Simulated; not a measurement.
# Hf3NbO2: one candidate of a structure search, part 4 of 4

Where does this trial cell of Hf3NbO2 go when cell and atoms are let free?

DFT PBE, scalar-relativistic, plane waves, PAW.

**5. Variant: mp_grid.shift [0.5, 0.5, 0.5]**

Input file input.yaml:

```yaml
crystal:
  lattice:
    - [2.855128777, 0.0, 0.0]
    - [0.0, 2.855128777, 0.0]
    - [0.0, 0.0, 10.8354614023]
  atoms:
    - { symbol: Hf, position: [0.5, 0.5, 0.2184317519] }
    - { symbol: Hf, position: [0.5, 0.5, 0.5] }
    - { symbol: Hf, position: [0.5, 0.5, 0.7815682481] }
    - { symbol: Nb, position: [0.0, 0.0, 0.0] }
    - { symbol: O, position: [0.0, 0.0, 0.3835186603] }
    - { symbol: O, position: [0.0, 0.0, 0.6164813397] }
basis:
  ecutwfc: 420
kpoints:
  mp_grid: { grid: [14, 14, 4], shift: [0.5, 0.5, 0.5] }
hamiltonian:
  xc: pbe
scf:
  occupations: { method: gaussian, width: 0.1 }
output:
  forces: true
  eigenvalues: true
  stress: true
```

On the command line:

```sh
$ dft run input.yaml --threads 1 --pin off --max-ram 2560MiB --backend cpu --events-out ev --progress --plain --runs-dir out
```

Output (excerpt; [...] marks lines left out):

```text
Warning: RAYON_NUM_THREADS=1 ignored (pool sized by the plan → 1); use --threads N
[...]
Pseudopotentials: kind: paw
Pseudopotential: Hf, paw, valence charge 26, recommended cutoff 420 eV (normal), Hf.paw
Pseudopotential: Nb, paw, valence charge 13, recommended cutoff 420 eV (normal), Nb.paw
Pseudopotential: O, paw, valence charge 6, recommended cutoff 420 eV (normal), O.paw
Functional definition: PBE
[...]
Crystal: 6 atoms, lattice volume = 88.328 Å³
[...]
  atom   3  Hf     0.00000000     0.00000000    -0.00664790
  atom   4  Nb     0.00000000     0.00000000     0.00000000
  atom   5  O      0.00000000     0.00000000    -0.01982336
  atom   6  O      0.00000000     0.00000000     0.01982336
[...]
--- Stress (GPa, compression-positive) ---
       -0.371841       0.000000       0.000000
        0.000000      -0.371841       0.000000
        0.000000       0.000000       0.514858
  P = ⅓ Tr σ = -0.0763 GPa (-0.763 kbar)
--- Band table (eV; the first three rows and the last of 56) ---
[...]
```

Run time: 15 s. Hardware: 1 thread of Arm Neoverse V2, shared host; peak memory 0.51 GiB.

```csv
run,ending,energy change,pressure (GPa),gap (eV),force (eV/Å),cycles,time
step 4,converged,0,0.0,0.00,0.01,-,3 min
variant,converged,+0.3 meV/atom,-0.1,0.00,0.02,9,15 s
```

Changing the k-point mesh leaves the energy as it was (+0.3 meV/atom).

**6. Results**

The summary covers parts 1 to 4. Changes of volume or cell count from the first structure of part 1.

| quantity | value |
| --- | --- |
| symmetry at the end (tolerance 0.05 Å) | space group P4/mmm (No. 123) |
| conventional cell | a = 2.855 Å, b = 2.855 Å, c = 10.835 Å, α = 90.00°, β = 90.00°, γ = 90.00° |
| volume | 14.72 Å³/atom |
| energy over the elements (uncorrected; H, N, O, F and Cl as molecules) | -0.98 eV/atom |
| gap on the mesh | none (metal) |

In words: The space group P4/mmm (No. 123) is kept, and the volume per atom shrinks by 21.4 % from the first guess. It lies below the elements, which doesn't yet make it stable: competing phases were not computed in this session. No finished test with a distortion of lower symmetry is shown, so the end may be a saddle point. Spin-orbit coupling is left out for Hf. Other magnetic orders were not searched.
